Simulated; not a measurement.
# CH₄F₂Ge: a spread of methods and bases, part 2 of 2

Gaussian basis; the settings change from run to run.

## (7) RPBE/STO-3G

Options: unrestricted orbitals, D3(BJ) with three-body dispersion.

Input file in.yaml:

```yaml
crystal:
  periodic: [false, false, false]
  atoms:
    - {symbol: F, position_ang: [1.021985, -0.768277, 1.461922]}
    - {symbol: C, position_ang: [0.963892, -0.038882, 0.312789]}
    - {symbol: F, position_ang: [1.723014, -0.682577, -0.617416]}
    - {symbol: Ge, position_ang: [-0.925474, 0.098066, -0.318512]}
    - {symbol: H, position_ang: [1.438844, 0.928018, 0.512773]}
    - {symbol: H, position_ang: [-1.740860, 0.816142, 0.764614]}
    - {symbol: H, position_ang: [-1.451869, -1.321067, -0.552584]}
    - {symbol: H, position_ang: [-0.937432, 0.911376, -1.619286]}
basis:
  gaussian: {orbitals: STO-3G}
magnetization: {spin_polarized: true, initial_magnetization: 0}
hamiltonian: {xc: {name: RPBE}, dispersion: d3bjatm}
output: {forces: true}
```

The run is started by

```
dft run in.yaml --threads 2 --pin off --events-out ev --progress --plain --max-ram 4352MiB
```

Standard output, shortened:

```text
Functional definition: RPBE
  name "RPBE"
  cite "Hammer, Hansen & Nørskov, Phys. Rev. B 59, 7413 (1999) doi:10.1103/PhysRevB.59.7413"
  cite "Perdew, Burke & Ernzerhof, Phys. Rev. Lett. 77, 3865 (1996) doi:10.1103/PhysRevLett.77.3865"
[...]
457 factors; integrals over basis functions are off by at most 3.5e-5 eV
[...]
mean field -62307.02226742 eV, -2289.7408351113 hartree, gradient 1.6e-5 eV, S^2 0.000000; 0 other end points of the search recorded, 0 dependent functions left out
[...]
reference -62307.02228442 eV, -2289.7408357357 hartree; 30, 30 occupied and 7, 7 virtual orbitals, 457 factors
Total energy: -62307.75975391 eV, -2289.7679372398 hartree
Atom 0 at     1.021985    -0.768277     1.461922 Å, force     0.104682    -1.699785     3.029378 eV/Å
Atom 1 at     0.963892    -0.038882     0.312789 Å, force    -2.745277     0.758578    -0.894176 eV/Å
Atom 2 at     1.723014    -0.682577    -0.617416 Å, force     1.957044    -1.473376    -2.465047 eV/Å
Atom 3 at    -0.925474     0.098066    -0.318512 Å, force    -1.396008     0.552557    -0.447853 eV/Å
Atom 4 at     1.438844     0.928018     0.512773 Å, force     0.446978     2.015769     0.233729 eV/Å
Atom 5 at    -1.740860     0.816142     0.764614 Å, force     1.019224    -0.997762    -1.542250 eV/Å
Atom 6 at    -1.451869    -1.321067    -0.552584 Å, force     0.709798     1.974015     0.317971 eV/Å
Atom 7 at    -0.937432     0.911376    -1.619286 Å, force    -0.096441    -1.129995     1.768247 eV/Å
Dipole moment:    -0.102207     0.125568    -0.029283 e Å
```

It took 1.2 s on 2 threads of Arm Neoverse V1, shared host.

Largest force 3.475 eV/Å, dipole 0.79 D, ⟨S²⟩ 0.000.

## (8) B2GP-PLYP/x2c-TZVPPall

Options: density fitting with cc-pVTZ-jkfit, relativity set to none.

in.yaml: that of step 7 with these lines changed.

```diff
@@ -12,5 +12,4 @@
 basis:
-  gaussian: {orbitals: STO-3G}
-magnetization: {spin_polarized: true, initial_magnetization: 0}
-hamiltonian: {xc: {name: RPBE}, dispersion: d3bjatm}
+  gaussian: {orbitals: x2c-TZVPPall, fitting: {mean_field: cc-pVTZ-jkfit}}
+hamiltonian: {xc: {name: B2GP-PLYP}, pseudopotentials: {relativity: none}}
 output: {forces: true}
```

The command is unchanged.

Standard output, shortened:

```text
Functional definition: B2GP-PLYP
  name "B2GP-PLYP"
  cite "Karton, Tarnopolsky, Lamère, Schatz & Martin, J. Phys. Chem. A 112, 12868 (2008) doi:10.1021/jp801805p"
  cite "Becke, Phys. Rev. A 38, 3098 (1988) doi:10.1103/PhysRevA.38.3098"
  cite "Lee, Yang & Parr, Phys. Rev. B 37, 785 (1988) doi:10.1103/PhysRevB.37.785"
[...]
564 factors; integrals over basis functions are off by at most 8.3e-1 eV
[...]
mean field -62767.70719167 eV, -2306.6706938140 hartree, gradient 6.5e-6 eV, S^2 0.000000; 0 other end points of the search recorded, 0 dependent functions left out
12 core orbitals not correlated: weight in the atoms' cores, before any rotation towards them, 1.000 or more for the frozen orbitals, at most 0.000 for the correlated occupied ones
reference -62767.70730194 eV, -2306.6706978662 hartree; 18, 18 occupied and 167, 167 virtual orbitals, 564 factors
second order -28.70492437 eV of doubles, -0.00000000 eV of singles
[...]
WARN: the results are in doubt because the basis set is contracted for relativity, which is off
Total energy: -62778.04107471 eV, -2307.0504570110 hartree
Atom 0 at     1.021985    -0.768277     1.461922 Å, force     0.018008    -0.094803     0.147058 eV/Å
Atom 1 at     0.963892    -0.038882     0.312789 Å, force    -0.310884     0.435428    -0.086848 eV/Å
Atom 2 at     1.723014    -0.682577    -0.617416 Å, force     0.105577    -0.084256    -0.112711 eV/Å
Atom 3 at    -0.925474     0.098066    -0.318512 Å, force    -0.188058    -0.002717    -0.063501 eV/Å
Atom 4 at     1.438844     0.928018     0.512773 Å, force    -0.080450    -0.226231    -0.036514 eV/Å
Atom 5 at    -1.740860     0.816142     0.764614 Å, force     0.255121    -0.204568    -0.301069 eV/Å
Atom 6 at    -1.451869    -1.321067    -0.552584 Å, force     0.174596     0.408758     0.075096 eV/Å
Atom 7 at    -0.937432     0.911376    -1.619286 Å, force     0.026090    -0.231611     0.378488 eV/Å
Dipole moment:    -0.230814     0.319043    -0.064673 e Å
In doubt: the basis set is contracted for relativity, which is off
```

Run time: 11 s. Hardware: 2 threads of Arm Neoverse V1, shared host; peak memory 0.53 GiB.

Largest force 0.542 eV/Å, dipole 1.92 D. The log holds a warning on this run.

## (9) r2SCANh/def2-SVPD

This run has D4 dispersion.

in.yaml: that of step 8 with these lines changed.

```diff
@@ -12,4 +12,4 @@
 basis:
-  gaussian: {orbitals: x2c-TZVPPall, fitting: {mean_field: cc-pVTZ-jkfit}}
-hamiltonian: {xc: {name: B2GP-PLYP}, pseudopotentials: {relativity: none}}
+  gaussian: {orbitals: def2-SVPD}
+hamiltonian: {xc: {name: r2SCANh}, dispersion: d4}
 output: {forces: true}
```

The command is unchanged.

Standard output, shortened:

```text
Functional definition: r2SCANh
  name "r2SCANh"
  cite "Bursch, Neugebauer, Ehlert & Grimme, J. Chem. Phys. 156, 134105 (2022) doi:10.1063/5.0086040"
  cite "Furness, Kaplan, Ning, Perdew & Sun, J. Phys. Chem. Lett. 11, 8208 (2020) doi:10.1021/acs.jpclett.0c02405"
  cite "Furness, Kaplan, Ning, Perdew & Sun, J. Phys. Chem. Lett. 11, 9248 (2020) doi:10.1021/acs.jpclett.0c03077"
  parent r2scan
[...]
1207 factors; their error is unknown
[...]
mean field -63038.21814553 eV, -2316.6117880092 hartree, gradient 6.4e-6 eV, S^2 0.000000; 0 other end points of the search recorded, 0 dependent functions left out
[...]
reference -63038.21815738 eV, -2316.6117884448 hartree; 30, 30 occupied and 106, 106 virtual orbitals, 1207 factors
Total energy: -63038.24867434 eV, -2316.6129099223 hartree
Atom 0 at     1.021985    -0.768277     1.461922 Å, force     0.007551    -0.092912     0.129922 eV/Å
Atom 1 at     0.963892    -0.038882     0.312789 Å, force    -0.278819     0.037202    -0.092462 eV/Å
Atom 2 at     1.723014    -0.682577    -0.617416 Å, force     0.086847    -0.083373    -0.105303 eV/Å
Atom 3 at    -0.925474     0.098066    -0.318512 Å, force    -0.046051    -0.011788    -0.016006 eV/Å
Atom 4 at     1.438844     0.928018     0.512773 Å, force     0.111719     0.161806     0.044277 eV/Å
Atom 5 at    -1.740860     0.816142     0.764614 Å, force     0.058843    -0.042366    -0.056347 eV/Å
Atom 6 at    -1.451869    -1.321067    -0.552584 Å, force     0.046109     0.079025     0.018631 eV/Å
Atom 7 at    -0.937432     0.911376    -1.619286 Å, force     0.013800    -0.047595     0.077288 eV/Å
Dipole moment:    -0.233397     0.320943    -0.065467 e Å
```

It took 6 s on 2 threads of Arm Neoverse V1, shared host; peak memory 0.36 GiB.

Largest force 0.296 eV/Å, dipole 1.93 D.

## (10) PBE0/6-31G*

This run has high accuracy.

in.yaml: that of step 9 with these lines changed.

```diff
@@ -12,4 +12,4 @@
 basis:
-  gaussian: {orbitals: def2-SVPD}
-hamiltonian: {xc: {name: r2SCANh}, dispersion: d4}
-output: {forces: true}
+  gaussian: {orbitals: "6-31G*"}
+hamiltonian: {xc: {name: PBE0}}
+accuracy: high
```

Launched as before.

Standard output:

```text
Functional definition: PBE0
  name "PBE0"
  cite "Adamo & Barone, J. Chem. Phys. 110, 6158 (1999) doi:10.1063/1.478522"
  cite "Perdew, Burke & Ernzerhof, Phys. Rev. Lett. 77, 3865 (1996) doi:10.1103/PhysRevLett.77.3865"
  parent pbe
  parameter a = 0.25
  parameter kappa = 0.804
  parameter beta = 0.06672455060314922
  exchange = (1 - a)*pbe_x(kappa = kappa, mu = beta*pi^2/3) + a*exact_x
  correlation = pbe_c(beta = beta)
1868 factors; integrals over basis functions are off by at most 1.1e-8 eV
mean field evaluation 1: about -63030.9841 eV, gradient 2.6e1 eV
mean field evaluation 2: about -63030.7594 eV, gradient 3.0e1 eV
mean field evaluation 4: about -63031.8986 eV, gradient 1.1e0 eV
mean field evaluation 8: about -63032.0121 eV, gradient 6.3e-2 eV
mean field evaluation 16: about -63032.0122 eV, gradient 4.4e-6 eV
mean field -63032.01215062 eV, -2316.3837219029 hartree, gradient 2.9e-8 eV, S^2 0.000000; 0 other end points of the search recorded, 0 dependent functions left out
reference -63032.01215342 eV, -2316.3837220058 hartree; 30, 30 occupied and 58, 58 virtual orbitals, 1868 factors
Total energy: -63032.01215342 eV, -2316.3837220058 hartree
```

It took 4.3 s on 2 threads of Arm Neoverse V1, shared host; peak memory 0.31 GiB.

## (11) The runs in one table

| level | charge | multiplicity | geometry | functions | energy (eV) | time |
| --- | --- | --- | --- | --- | --- | --- |
| wB97/ANO-RCC-VTZP | 0 | 1 | relaxed, point charge | 189 | -63660.008 | 15 s |
| PBE0-DH/ANO-RCC-VTZP | 0 | 1 | relaxed | 189 | -63639.388 | 29 s |
| PBE/def2-mTZVPP | 0 | 1 | scaled | 123 | -63038.892 | 1.8 s |
| wPBEh/def2-TZVPP | 0 | 1 | relaxed | 197 | -63043.263 | 3.6 s |
| wB97/cc-pVTZ | -1 | 2 | shaken | 189 | -63051.920 | 49 s |
| RPBE/STO-3G | 0 | 1 | relaxed | 37 | -62307.760 | 1.2 s |
| B2GP-PLYP/x2c-TZVPPall | 0 | 1 | relaxed | 197 | -62778.041 | 11 s |
| r2SCANh/def2-SVPD | 0 | 1 | relaxed | 136 | -63038.249 | 6 s |
| PBE0/6-31G* | 0 | 1 | relaxed | 88 | -63032.012 | 4.3 s |

## (12) Outcome

What follows sums up all 2 parts.

| quantity | value |
| --- | --- |
| runs | 9 |
| quickest | RPBE/STO-3G, 1.2 s |
| slowest | wB97/cc-pVTZ, 49 s |
| spread of total energies, same state and geometry | 1331.6 eV |
| dipole, same state and geometry | 0.79 to 1.99 D |

What this shows: wB97/cc-pVTZ took 41 times as long as RPBE/STO-3G. The jobs differ in tasks and options as well as level. The totals spread over 1332 eV; they can't be compared across methods or bases. Some of these runs are scalar-relativistic and others not, which shifts the totals of all-electron atoms past neon by eV; core potentials, where a basis has them, take the core out of the total altogether. At that geometry and state the dipole changes by 151 % between the lowest and highest value.
